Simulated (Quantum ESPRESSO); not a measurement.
**Cu: equation of state with LDA**

The system is Cu.

```
CELL_PARAMETERS angstrom
0.00000 1.80750 1.80750
1.80750 0.00000 1.80750
1.80750 1.80750 0.00000
ATOMIC_POSITIONS crystal
Cu 0.00000 0.00000 0.00000
```

| Property | Result |
| --- | --- |
| Program | Quantum ESPRESSO 7.5 |
| Task | equation of state |
| Functional | LDA |
| Potentials or basis | GBRV 1.5 LDA |
| Cutoff | 762 eV |
| Density cutoff | 6095 eV |
| k mesh | 13 × 13 × 13 |
| Occupations | fermi-dirac, width 0.05 eV |
| Spin | no spin polarisation |
| Form of the LDA correlation | PZ81 |
| Mixing beta | 0.5 |
| Most SCF iterations | 120 |
| SCF threshold | 2e-10 Ry |

```yaml
Equilibrium_volume: "10.92 Å³/atom (rough: see the caveat)"
Bulk_modulus: 186 GPa (rough)
```

Energy against volume, from the lowest point:
```tsv
volume (Å³/atom)	energy (meV/atom)
11.102	0.00
11.338	6.83
11.574	18.41
11.810	34.24
12.047	53.75
12.283	76.52
12.519	102.20
```

All runs of the series together: 67 s on 2 threads of Arm Neoverse V2, with other jobs on the host.

Caveat: the minimum lies near or beyond the end of the volumes run.
